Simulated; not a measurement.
# ZrCo3B2: relaxation and properties, part 2 of 3

This session takes ZrCo3B2 and sets out to find the equilibrium cell and see whether it has a gap, which orbitals make up the states near it and how charge is shared.

DFT PBEsol, scalar-relativistic, plane waves, PAW. Earlier steps stand in the parts before.

## Step 4: Relaxing cell and atoms

The input, input.yaml:

```yaml
crystal:
  lattice:
    - [4.7998960964, 0.0, 0.0]
    - [-2.3999480482, 4.156831955, 0.0]
    - [0.0, 0.0, 3.0129943606]
  atoms:
    - { symbol: Zr, position: [0.0, 0.0, 0.0] }
    - { symbol: Co, position: [0.5, 0.0, 0.5] }
    - { symbol: Co, position: [0.5, 0.5, 0.5] }
    - { symbol: Co, position: [0.0, 0.5, 0.5] }
    - { symbol: B, position: [0.3333333333, 0.6666666667, 0.0] }
    - { symbol: B, position: [0.6666666667, 0.3333333333, 0.0] }
basis:
  ecutwfc: 420
kpoints:
  mp_grid: { grid: [12, 12, 12] }
hamiltonian:
  xc: pbesol
scf:
  occupations: { method: gaussian, width: 0.1 }
output:
  forces: true
  stress: true
  eigenvalues: true
relax:
  adjacent_minimum: "off"
  f_tol: 0.005
  max_steps: 80
  cell: { stress_tol: 0.05 }
```

Started as:

```sh
dft run input.yaml --threads 1 --pin off --max-ram 2560MiB --backend cpu --events-out ev --progress --plain --runs-dir out
```

The program printed:

```text
Warning: RAYON_NUM_THREADS=1 ignored (pool sized by the plan → 1); use --threads N
Engine: dft, aarch64-unknown-linux-gnu
Pseudopotentials: kind: paw
Pseudopotential: Zr, paw, valence charge 12, recommended cutoff 420 eV (normal), Zr.paw
Pseudopotential: Co, paw, valence charge 17, recommended cutoff 420 eV (normal), Co.paw
Pseudopotential: B, paw, valence charge 3, recommended cutoff 420 eV (normal), B.paw
Functional definition: PBEsol
  exchange = pbesol_x
  correlation = pbesol_c
Crystal: 6 atoms, lattice volume = 60.116 Å³
Basis set: ecut = 420 eV, 1163 PW (Γ), exchange–correlation on 72×72×48 points (8 copies of the dense FFT grid, shifted against one another)
Bands: 42, of which v1, the nominal top of the filled ones, is band 35 counted from 1 (34 counted from 0)
Symmetry: 24 space group operations
Space group: P6/mmm (ITA 191), of the structure as read, at distance tolerance 3.9e-5 Å
k-points: 133 of 1728
Non-local potential: Zr, projectors of the file, l = 0: 3, l = 1: 2, l = 2: 2, l = 3: 2
Non-local potential: Co, projectors of the file, l = 0: 3, l = 1: 2, l = 2: 3, l = 3: 1
Non-local potential: B, projectors of the file, l = 0: 2, l = 1: 2, l = 2: 1
PAW form: soft (Blöchl's): semilocal exchange-correlation on the pseudo side does not see the compensation charge
PAW frozen core: Zr, regenerated for the run's functional, and the local potential with it (the file was generated under x = pbe(κ = 0.804, μ = 0.2195149727645171), c = pbe(β = 0.06672455060314922))
PAW frozen core: Co, regenerated for the run's functional, and the local potential with it (the file was generated under x = pbe(κ = 0.804, μ = 0.2195149727645171), c = pbe(β = 0.06672455060314922))
PAW frozen core: B, regenerated for the run's functional, and the local potential with it (the file was generated under x = pbe(κ = 0.804, μ = 0.2195149727645171), c = pbe(β = 0.06672455060314922))
PAW one-centre angular grid: Zr, 590 points (default); XC on 64 Gauss nodes
PAW one-centre angular grid: Co, 590 points (default); XC on 64 Gauss nodes
PAW one-centre angular grid: B, 110 points (default); XC on 64 Gauss nodes
Initial density: superposition of atomic densities (neutral atoms: chi_scale 0, normalization atom), corrected by the library's trained network
Initial wavefunctions: pseudopotential atomic-orbital guess
Functional: x = pbesol(κ = 0.804, μ = 0.12345679012345678), c = pbesol(β = 0.046)
SCF iter   1: F=—  HF=-19716.828360 eV  |F-HF|=—  |Δ(HF+E_count)|=         —  Δρ=1.64e-2  dr2=9.03e-2  ethr=1.77e-3  ⟨swp⟩=5.7  Hψ=19549  notcnv=0
preconditioner: auto → Kerker (q_TF=auto, 2.792 Å⁻¹)  [metal: Δε(μ)=0.018 eV  Ē_g=9.076 eV  σ=0.100 eV  W_gap=0.10  n_scr=26 (ndim 8)  ℏωp=31.4 eV  f_vac=0.000  D(μ)=3.01/eV (n_scr^D=26)]
SCF iter   2: F=—  HF=-19716.815338 eV  |F-HF|=—  |Δ(HF+E_count)|=   1.30e-2  Δρ=4.09e-3  dr2=6.04e-3  ethr=1.31e-4  ⟨swp⟩=2.8  Hψ=9471  notcnv=0  defer=124
SCF iter   3: F=—  HF=-19716.813994 eV  |F-HF|=—  |Δ(HF+E_count)|=   1.34e-3  Δρ=1.19e-3  dr2=7.05e-4  ethr=8.76e-6  ⟨swp⟩=2.3  Hψ=9764  notcnv=0  defer=124
SCF iter   4: F=—  HF=-19716.813726 eV  |F-HF|=—  |Δ(HF+E_count)|=   2.68e-4  Δρ=2.29e-4  dr2=2.84e-5  ethr=1.02e-6  ⟨swp⟩=2.0  Hψ=7622  notcnv=0  defer=124
SCF iter   5: F=—  HF=-19716.813730 eV  |F-HF|=—  |Δ(HF+E_count)|=   3.12e-6  Δρ=1.06e-4  dr2=3.67e-6  ethr=4.11e-8  ⟨swp⟩=2.1  Hψ=8200  notcnv=0  defer=124
SCF iter   6: F=—  HF=-19716.813729 eV  |F-HF|=—  |Δ(HF+E_count)|=   6.71e-7  Δρ=2.13e-5  dr2=2.08e-7  ethr=5.32e-9  ⟨swp⟩=2.0  Hψ=7552  notcnv=0  defer=124
SCF iter   7: F=—  HF=-19716.813729 eV  |F-HF|=—  |Δ(HF+E_count)|=   8.34e-8  Δρ=1.73e-5  dr2=1.54e-7  ethr=1.45e-10  ⟨swp⟩=7.7  Hψ=22326  notcnv=0
SCF iter   8: F=-19716.813729 eV  HF=-19716.813729 eV  |F-HF|=1.60e-9  |Δ(HF+E_count)|=   1.66e-8  Δρ=3.23e-6  dr2=3.54e-9  ethr=1.45e-10  ⟨swp⟩=2.9  Hψ=17321  notcnv=0
SCF 1 converged in 8 iterations: F = -19716.813729 eV  dr2 = 3.54e-9
relax step   1: F+E_penalty+E_count = -19716.81372895 eV  Δ(F+E_penalty+E_count) = +0.000e0 eV  max|allowed force component| = 1.850e-16 eV/Å  Δτ_max = 0.0000 Å  P = +0.287 GPa  Ω = 60.116 Å³  (8 SCF iters, dr2 threshold 1.00e-7 eV, accepted)
Crystal: 6 atoms, lattice volume = 60.147 Å³
Initial density: handed on by an earlier stage of this run
Initial wavefunctions: those handed on with the density
iter 1 solved again at ethr=3.31e-7 eV; its pass at ethr=3.10e-3 eV (dr2=2.29e-4 eV) is discarded
SCF iter   1: F=—  HF=-19716.813977 eV  |F-HF|=—  |Δ(HF+E_count)|=         —  Δρ=5.93e-4  dr2=2.35e-4  ethr=3.31e-7  ⟨swp⟩=2.1  Hψ=23501  notcnv=0
preconditioner: auto → Kerker (q_TF=auto, 2.791 Å⁻¹)  [metal: Δε(μ)=0.021 eV  Ē_g=9.066 eV  σ=0.100 eV  W_gap=0.12  n_scr=26 (ndim 8)  ℏωp=31.4 eV  f_vac=0.000  D(μ)=2.84/eV (n_scr^D=26)]
SCF iter   2: F=—  HF=-19716.813958 eV  |F-HF|=—  |Δ(HF+E_count)|=   1.92e-5  Δρ=2.02e-4  dr2=4.07e-5  ethr=3.31e-7  ⟨swp⟩=1.0  Hψ=5586  notcnv=0
SCF iter   3: F=—  HF=-19716.813953 eV  |F-HF|=—  |Δ(HF+E_count)|=   5.35e-6  Δρ=7.03e-5  dr2=3.98e-6  ethr=5.90e-8  ⟨swp⟩=1.0  Hψ=5589  notcnv=0
iter 4 did not close the SCF: its close was put off for the readings that it lacked (scf_convergence_deferred on its scf_iter line)
SCF iter   4: F=-19716.813952 eV  HF=-19716.813952 eV  |F-HF|=1.28e-7  |Δ(HF+E_count)|=   4.19e-7  Δρ=2.68e-5  dr2=2.29e-7  ethr=5.77e-9  ⟨swp⟩=1.9  Hψ=6174  notcnv=0
iter 5 did not close the SCF: its close was put off for the readings that it lacked (scf_convergence_deferred on its scf_iter line)
SCF iter   5: F=-19716.813952 eV  HF=-19716.813952 eV  |F-HF|=1.28e-8  |Δ(HF+E_count)|=   4.80e-8  Δρ=7.81e-6  dr2=1.58e-8  ethr=3.32e-10  ⟨swp⟩=2.0  Hψ=7860  notcnv=0
SCF iter   6: F=-19716.813952 eV  HF=-19716.813952 eV  |F-HF|=2.03e-9  |Δ(HF+E_count)|=   2.51e-9  Δρ=3.02e-6  dr2=3.58e-9  ethr=2.29e-11  ⟨swp⟩=1.9  Hψ=16397  notcnv=0
SCF 2 converged in 6 iterations: F = -19716.813952 eV  dr2 = 3.58e-9
relax step   2: F+E_penalty+E_count = -19716.81395208 eV  Δ(F+E_penalty+E_count) = -2.231e-4 eV  max|allowed force component| = 2.220e-16 eV/Å  Δτ_max = 0.0000 Å  P = +0.154 GPa  Ω = 60.147 Å³  energy of the carried Pulay correction = -3.227e-5 eV  (6 SCF iters, dr2 threshold 6.00e-7 eV, accepted)
Crystal: 6 atoms, lattice volume = 60.161 Å³
iter 1 solved again at ethr=9.76e-7 eV; its pass at ethr=3.10e-3 eV (dr2=6.74e-4 eV) is discarded
SCF iter   1: F=—  HF=-19716.814195 eV  |F-HF|=—  |Δ(HF+E_count)|=         —  Δρ=9.46e-4  dr2=6.93e-4  ethr=9.76e-7  ⟨swp⟩=2.0  Hψ=23476  notcnv=0
preconditioner: auto → Kerker (q_TF=auto, 2.791 Å⁻¹)  [metal: Δε(μ)=0.010 eV  Ē_g=9.064 eV  σ=0.100 eV  W_gap=0.06  n_scr=26 (ndim 8)  ℏωp=31.4 eV  f_vac=0.000  D(μ)=2.74/eV (n_scr^D=26)]
SCF iter   2: F=—  HF=-19716.814141 eV  |F-HF|=—  |Δ(HF+E_count)|=   5.36e-5  Δρ=3.77e-4  dr2=1.54e-4  ethr=9.76e-7  ⟨swp⟩=1.0  Hψ=5586  notcnv=0
SCF iter   3: F=—  HF=-19716.814116 eV  |F-HF|=—  |Δ(HF+E_count)|=   2.47e-5  Δρ=1.26e-4  dr2=1.18e-5  ethr=2.23e-7  ⟨swp⟩=1.1  Hψ=5601  notcnv=0
SCF iter   4: F=—  HF=-19716.814115 eV  |F-HF|=—  |Δ(HF+E_count)|=   1.55e-6  Δρ=4.38e-5  dr2=6.22e-7  ethr=1.71e-8  ⟨swp⟩=2.2  Hψ=6750  notcnv=0
iter 5 did not close the SCF: its close was put off for the readings that it lacked (scf_convergence_deferred on its scf_iter line)
SCF iter   5: F=-19716.814115 eV  HF=-19716.814115 eV  |F-HF|=2.85e-8  |Δ(HF+E_count)|=   1.39e-7  Δρ=1.23e-5  dr2=3.53e-8  ethr=9.01e-10  ⟨swp⟩=2.0  Hψ=8167  notcnv=0
SCF iter   6: F=-19716.814115 eV  HF=-19716.814115 eV  |F-HF|=3.81e-9  |Δ(HF+E_count)|=   6.17e-9  Δρ=4.64e-6  dr2=7.55e-9  ethr=5.12e-11  ⟨swp⟩=2.1  Hψ=16784  notcnv=0
SCF 3 converged in 6 iterations: F = -19716.814115 eV  dr2 = 7.55e-9
relax step   3: F+E_penalty+E_count = -19716.81411476 eV  Δ(F+E_penalty+E_count) = -1.627e-4 eV  max|allowed force component| = 7.401e-17 eV/Å  Δτ_max = 0.0000 Å  P = +0.102 GPa  Ω = 60.161 Å³  energy of the carried Pulay correction = -4.382e-5 eV  (6 SCF iters, dr2 threshold 5.79e-7 eV, accepted)
Crystal: 6 atoms, lattice volume = 60.211 Å³
iter 1 solved again at ethr=5.26e-8 eV; its pass at ethr=3.10e-3 eV (dr2=3.63e-5 eV) is discarded
SCF iter   1: F=—  HF=-19716.814067 eV  |F-HF|=—  |Δ(HF+E_count)|=         —  Δρ=2.80e-4  dr2=3.78e-5  ethr=5.26e-8  ⟨swp⟩=2.0  Hψ=23492  notcnv=0
preconditioner: auto → Kerker (q_TF=auto, 2.791 Å⁻¹)  [metal: Δε(μ)=0.014 eV  Ē_g=9.058 eV  σ=0.100 eV  W_gap=0.08  n_scr=26 (ndim 8)  ℏωp=31.4 eV  f_vac=0.000  D(μ)=2.79/eV (n_scr^D=26)]
SCF iter   2: F=—  HF=-19716.814061 eV  |F-HF|=—  |Δ(HF+E_count)|=   6.28e-6  Δρ=8.75e-5  dr2=5.77e-6  ethr=5.26e-8  ⟨swp⟩=1.7  Hψ=5766  notcnv=0
SCF iter   3: F=—  HF=-19716.814059 eV  |F-HF|=—  |Δ(HF+E_count)|=   1.25e-6  Δρ=2.42e-5  dr2=5.87e-7  ethr=8.36e-9  ⟨swp⟩=2.3  Hψ=7007  notcnv=0
SCF iter   4: F=—  HF=-19716.814059 eV  |F-HF|=—  |Δ(HF+E_count)|=   9.40e-8  Δρ=1.55e-5  dr2=1.32e-7  ethr=8.51e-10  ⟨swp⟩=2.0  Hψ=7909  notcnv=0
iter 5 did not close the SCF: its close was put off for the readings that it lacked (scf_convergence_deferred on its scf_iter line)
SCF iter   5: F=-19716.814059 eV  HF=-19716.814059 eV  |F-HF|=4.26e-10  |Δ(HF+E_count)|=   1.35e-8  Δρ=1.29e-6  dr2=5.91e-10  ethr=1.92e-10  ⟨swp⟩=1.2  Hψ=5616  notcnv=0
SCF iter   6: F=-19716.814059 eV  HF=-19716.814059 eV  |F-HF|=1.75e-10  |Δ(HF+E_count)|=  9.82e-11  Δρ=5.90e-7  dr2=1.78e-10  ethr=1.00e-12  ⟨swp⟩=1.0  Hψ=16315  notcnv=0
SCF 4 converged in 6 iterations: F = -19716.814059 eV  dr2 = 1.78e-10
relax step   4: F+E_penalty+E_count = -19716.81405930 eV  Δ(F+E_penalty+E_count) = +5.546e-5 eV  max|allowed force component| = 7.401e-17 eV/Å  Δτ_max = 0.0000 Å  P = -0.123 GPa  Ω = 60.211 Å³  energy of the carried Pulay correction = -9.924e-5 eV  (6 SCF iters, dr2 threshold 3.99e-8 eV, rejected (line search))
Crystal: 6 atoms, lattice volume = 60.180 Å³
iter 1 solved again at ethr=2.51e-8 eV; its pass at ethr=3.10e-3 eV (dr2=1.73e-5 eV) is discarded
SCF iter   1: F=—  HF=-19716.814106 eV  |F-HF|=—  |Δ(HF+E_count)|=         —  Δρ=1.95e-4  dr2=1.78e-5  ethr=2.51e-8  ⟨swp⟩=2.0  Hψ=23073  notcnv=0
preconditioner: auto → Kerker (q_TF=auto, 2.791 Å⁻¹)  [metal: Δε(μ)=0.015 eV  Ē_g=9.061 eV  σ=0.100 eV  W_gap=0.08  n_scr=26 (ndim 8)  ℏωp=31.4 eV  f_vac=0.000  D(μ)=2.79/eV (n_scr^D=26)]
SCF iter   2: F=—  HF=-19716.814116 eV  |F-HF|=—  |Δ(HF+E_count)|=   9.96e-6  Δρ=5.83e-5  dr2=2.16e-6  ethr=2.51e-8  ⟨swp⟩=1.5  Hψ=5668  notcnv=0
SCF iter   3: F=—  HF=-19716.814104 eV  |F-HF|=—  |Δ(HF+E_count)|=   1.24e-5  Δρ=1.35e-5  dr2=1.52e-7  ethr=3.13e-9  ⟨swp⟩=2.2  Hψ=6914  notcnv=0
SCF iter   4: F=—  HF=-19716.814104 eV  |F-HF|=—  |Δ(HF+E_count)|=   1.04e-8  Δρ=7.83e-6  dr2=3.41e-8  ethr=2.20e-10  ⟨swp⟩=2.0  Hψ=8055  notcnv=0
SCF iter   5: F=—  HF=-19716.814104 eV  |F-HF|=—  |Δ(HF+E_count)|=   4.21e-9  Δρ=7.75e-7  dr2=3.38e-10  ethr=4.94e-11  ⟨swp⟩=1.1  Hψ=5604  notcnv=0
SCF iter   6: F=-19716.814104 eV  HF=-19716.814104 eV  |F-HF|=4.37e-11  |Δ(HF+E_count)|=  3.64e-12  Δρ=2.71e-7  dr2=4.11e-11  ethr=1.00e-12  ⟨swp⟩=4.3  Hψ=20057  notcnv=0
SCF 5 converged in 6 iterations: F = -19716.814104 eV  dr2 = 4.11e-11
relax step   5: F+E_penalty+E_count = -19716.81410373 eV  Δ(F+E_penalty+E_count) = +1.104e-5 eV  max|allowed force component| = 1.110e-16 eV/Å  Δτ_max = 0.0000 Å  P = +0.015 GPa  Ω = 60.180 Å³  energy of the carried Pulay correction = -6.525e-5 eV  (6 SCF iters, accepted)
Initial wavefunctions: pseudopotential atomic-orbital guess (no wavefunctions were taken with the density)
iter 1 solved again at ethr=9.00e-8 eV; its pass at ethr=3.10e-3 eV (dr2=6.21e-5 eV) is discarded
SCF iter   1: F=—  HF=-19716.814186 eV  |F-HF|=—  |Δ(HF+E_count)|=         —  Δρ=2.41e-4  dr2=7.32e-7  ethr=9.00e-8  ⟨swp⟩=3.6  Hψ=34581  notcnv=0
preconditioner: auto → Kerker (q_TF=auto, 2.791 Å⁻¹)  [metal: Δε(μ)=0.014 eV  Ē_g=9.061 eV  σ=0.100 eV  W_gap=0.08  n_scr=26 (ndim 8)  ℏωp=31.4 eV  f_vac=0.000  D(μ)=2.79/eV (n_scr^D=26)]
SCF iter   2: F=—  HF=-19716.814185 eV  |F-HF|=—  |Δ(HF+E_count)|=   4.57e-7  Δρ=1.23e-4  dr2=1.95e-7  ethr=1.06e-9  ⟨swp⟩=1.9  Hψ=7436  notcnv=0
SCF iter   3: F=—  HF=-19716.814187 eV  |F-HF|=—  |Δ(HF+E_count)|=   1.23e-6  Δρ=2.68e-6  dr2=2.17e-9  ethr=2.83e-10  ⟨swp⟩=1.0  Hψ=5586  notcnv=0
SCF iter   4: F=—  HF=-19716.814187 eV  |F-HF|=—  |Δ(HF+E_count)|=  2.00e-10  Δρ=5.24e-7  dr2=6.57e-11  ethr=3.14e-12  ⟨swp⟩=2.0  Hψ=8067  notcnv=0
iter 5 did not close the SCF: its close was put off for the readings that it lacked (scf_convergence_deferred on its scf_iter line)
SCF iter   5: F=-19716.814187 eV  HF=-19716.814187 eV  |F-HF|=1.09e-11  |Δ(HF+E_count)|=  3.64e-11  Δρ=2.69e-7  dr2=3.09e-11  ethr=1.00e-12  ⟨swp⟩=1.0  Hψ=5586  notcnv=0
iter 6 did not close the SCF: its close was put off for the readings that it lacked (scf_convergence_deferred on its scf_iter line)
SCF iter   6: F=-19716.814187 eV  HF=-19716.814187 eV  |F-HF|=3.64e-12  |Δ(HF+E_count)|=  3.64e-12  Δρ=6.26e-8  dr2=1.82e-12  ethr=1.00e-12  ⟨swp⟩=1.0  Hψ=5586  notcnv=0
iter 7 did not close the SCF: its close was put off for the readings that it lacked (scf_convergence_deferred on its scf_iter line)
SCF iter   7: F=-19716.814187 eV  HF=-19716.814187 eV  |F-HF|=7.28e-12  |Δ(HF+E_count)|=  3.64e-12  Δρ=7.88e-9  dr2=2.86e-14  ethr=1.00e-12  ⟨swp⟩=1.0  Hψ=5586  notcnv=0
iter 8 did not close the SCF: its close was put off for the readings that it lacked (scf_convergence_deferred on its scf_iter line)
SCF iter   8: F=-19716.814187 eV  HF=-19716.814187 eV  |F-HF|=3.64e-12  |Δ(HF+E_count)|=  7.28e-12  Δρ=2.49e-9  dr2=2.38e-15  ethr=1.00e-12  ⟨swp⟩=1.0  Hψ=5586  notcnv=0
SCF iter   9: F=-19716.814187 eV  HF=-19716.814187 eV  |F-HF|=3.64e-12  |Δ(HF+E_count)|=  3.64e-12  Δρ=6.63e-10  dr2=1.88e-16  ethr=1.00e-12  ⟨swp⟩=1.1  Hψ=11769  notcnv=0
SCF 6 converged in 9 iterations: F = -19716.814187 eV  dr2 = 1.88e-16
relax step   6: F+E_penalty+E_count = -19716.81418664 eV  Δ(F+E_penalty+E_count) = -8.291e-5 eV  max|allowed force component| = 2.005e-16 eV/Å  Δτ_max = 0.0000 Å  P = +0.016 GPa  Ω = 60.180 Å³  stress off target by 1.65e-2 GPa  SCF on the basis re-selected at this cell (its energy is not comparable with the rows above)  (9 SCF iters)
basis re-selected at this cell: Δ(F+E_penalty+E_count) = -8.291e-5 eV, ΔP = +0.001 GPa vs the last step (what re-selecting the basis moved, of the pressure what is left beyond the Pulay correction that the steps carried, after the strain that the cell walked since its last selection, with what the two solves' SCF thresholds leave and, on support functions, any second-order correction that the steps lacked; it is no measure of the basis error at this ecutwfc). This SCF's stress stands 1.65e-2 GPa from its target on what of the cell is left free (relax.cell.stress_tol is 5.00e-2 GPa) and its largest allowed force component is 2.00e-16 eV/Å (relax.f_tol is 5.00e-3 eV/Å): within both
SCF converged after 9 iterations
Free energy (F): -19716.814187 eV
Harris-Foulkes:  -19716.814187 eV  (|F-HF|=3.64e-12)
Internal energy: -19716.800258 eV  (E = F + TS)
E sigma→0 (E₀):  -19716.807222 eV
Entropy (-TS):   -0.013929 eV (-2.321 meV/atom)
Fermi energy:    18.083848 eV
--- Per-component energies (eV) ---
  E_band       = -746.951279
  E_kinetic    = 1808.205189
  E_local      = -10425.307359  (includes V_loc(G=0)·N_el)
  E_nonlocal   = 1463.350510
  E_hartree    = 4421.666080
  E_xc         = -705.837546
  E_vxc        = -890.975876  (∫ρ·V_xc dr)
  E_paw        = -7496.153572  (= ΣΔE_a)
  E_vpaw       = -1545.556114  (= ΣTr[D̂ρ^β])
  E_aug_tail   = 0.000210  (compensation charges beyond the density's cutoff)
  E_ewald      = -8783.484171
  E_core_change = 0.760400  (= ΣΔE_core)
  E_smearing   = -0.013929  (= −TS)
  E_closure    = 0.000000  (closes the sum)
  Σ components = -19716.814187   (vs F -19716.814187, Δ=0.00e0)
--- Forces (eV/Å), atoms counted from 1 ---
  atom   1  Zr     0.00000000    -0.00000000     0.00000000
  atom   2  Co    -0.00000000    -0.00000000     0.00000000
  atom   3  Co    -0.00000000    -0.00000000     0.00000000
  atom   4  Co    -0.00000000    -0.00000000     0.00000000
  atom   5  B      0.00000000     0.00000000     0.00000000
  atom   6  B      0.00000000    -0.00000000    -0.00000000
  max |Σ_I F_I| component: 1.85e-17 eV/Å
--- Stress (GPa, compression-positive) ---
        0.016499      -0.000000      -0.000000
       -0.000000       0.016499      -0.000000
       -0.000000      -0.000000       0.015736
  P = ⅓ Tr σ = 0.0162 GPa (0.162 kbar)
--- Band table (eV; the first three rows and the last of 133) ---
  k-point 0: bands = ["-76.6750", "-76.6284", "-76.6284", "-40.4809", "-40.1997", "-40.1997", "-40.0767", "-40.0326", "-40.0326", "-39.9206", "-39.9206", "-39.8239", "-30.6008", "-8.7015", "-8.7015", "-8.2678", "6.5931", "11.7939", "11.7939", "12.2346", "13.1839", "13.4278", "13.8840", "15.1462", "15.1462", "15.7428", "15.7428", "17.1117", "17.1117", "17.2250", "17.2250", "17.3359", "17.3359", "17.5497", "18.5235", "18.6101", "18.8120", "19.5838", "19.5838", "22.3104", "22.3104", "24.1662"]
  k-point 1: bands = ["-76.6749", "-76.6283", "-76.6283", "-40.4808", "-40.1995", "-40.1995", "-40.0784", "-40.0342", "-40.0342", "-39.9205", "-39.9205", "-39.8238", "-30.5944", "-8.6950", "-8.6950", "-8.3307", "6.7039", "11.9064", "11.9064", "11.9966", "13.4656", "13.5349", "13.8043", "15.1665", "15.1665", "15.5579", "15.5579", "17.0762", "17.0762", "17.1275", "17.1275", "17.5239", "17.5455", "17.5455", "18.3561", "18.6107", "18.9771", "19.5151", "19.5151", "22.1050", "22.1050", "24.1269"]
  k-point 2: bands = ["-76.6746", "-76.6281", "-76.6281", "-40.4804", "-40.1991", "-40.1991", "-40.0830", "-40.0383", "-40.0383", "-39.9201", "-39.9201", "-39.8236", "-30.5770", "-8.6770", "-8.6770", "-8.4997", "7.0304", "11.6001", "12.2365", "12.2365", "13.4264", "13.9254", "13.9880", "15.1636", "15.1636", "15.2193", "15.2193", "16.9321", "16.9321", "17.1716", "17.1716", "17.4545", "17.6549", "17.6549", "17.9362", "18.6122", "19.3004", "19.3004", "19.5125", "21.9422", "21.9422", "24.0151"]
  k-point 132: bands = ["-76.6504", "-76.6504", "-76.6271", "-40.3276", "-40.3276", "-40.1660", "-40.0784", "-40.0784", "-40.0555", "-39.9509", "-39.8821", "-39.8821", "-30.5053", "-9.1374", "-8.6066", "-8.6066", "10.4729", "10.4729", "12.1072", "12.1072", "12.8765", "14.5449", "14.5449", "14.5754", "14.5754", "15.4109", "15.6042", "16.6697", "16.8414", "16.8414", "16.9117", "16.9117", "17.2047", "17.2047", "17.5876", "18.0157", "19.0838", "20.9498", "20.9498", "20.9933", "20.9933", "23.4795"]
--- Relaxed structure (5 steps of the walk, 4 accepted, 1 SCFs on fresh bases) ---
  F+E_penalty+E_count = -19716.81418664 eV   max|allowed force component| = 2.005e-16 eV/Å   (the final SCF, on the basis selected at the relaxed cell)
  cell:  # Å, volume = 60.1801 Å³
    - [4.794943732874298, 0.0, 0.0]
    - [-2.397471866437149, 4.152543082386128, 0.0]
    - [0.0, 0.0, 3.022424933884012]
  atoms:
    - { symbol: Zr, position: [2.4288086925908517e-35, 3.812710899127763e-35, 0.0] }
    - { symbol: Co, position: [0.5, -4.4883811850491386e-35, 0.5000000000000001] }
    - { symbol: Co, position: [0.5, 0.5, 0.5000000000000001] }
    - { symbol: Co, position: [0.0, 0.5, 0.5000000000000001] }
    - { symbol: B, position: [0.3333333333333333, 0.6666666666666667, 0.0] }
    - { symbol: B, position: [0.6666666666666666, 0.3333333333333333, 0.0] }
```

It took 2.3 min on 1 thread of Arm Neoverse V1, shared host; peak memory 0.52 GiB.

Relaxation path:

| step | E - E(step 1) (eV/cell) | largest force component (eV/Å) | pressure (GPa) | volume (Å³) |
| --- | --- | --- | --- | --- |
| 1 | 0.0000 | 0.0000 | 0.29 | 60.12 |
| 2 | -0.0002 | 0.0000 | 0.15 | 60.15 |
| 3 | -0.0004 | 0.0000 | 0.10 | 60.16 |
| 4 | -0.0003 | 0.0000 | -0.12 | 60.21 |
| 5 | -0.0004 | 0.0000 | 0.01 | 60.18 |
| 6 | -0.0005 | 0.0000 | 0.02 | 60.18 |

Step 1 is the start. Step 6 repeats the geometry before it on a plane-wave basis chosen anew for that cell, so its energy need not be comparable with the rows above. Step 4 was tried and not accepted.

|  | before | after | change |
| --- | --- | --- | --- |
| a (Å) | 4.800 | 4.795 | -0.1 % |
| b (Å) | 4.800 | 4.795 | -0.1 % |
| c (Å) | 3.013 | 3.022 | +0.3 % |
| volume (Å³/atom) | 10.02 | 10.03 | +0.1 % |
| shortest distance (Å) | 2.047 | 2.049 | +0.1 % |
| space group (0.01 Å) | P6/mmm | P6/mmm | same |

Forces and stress were held to the start's 24 operations: a distortion of lower symmetry was not tested.

[end of part 2 of 3]
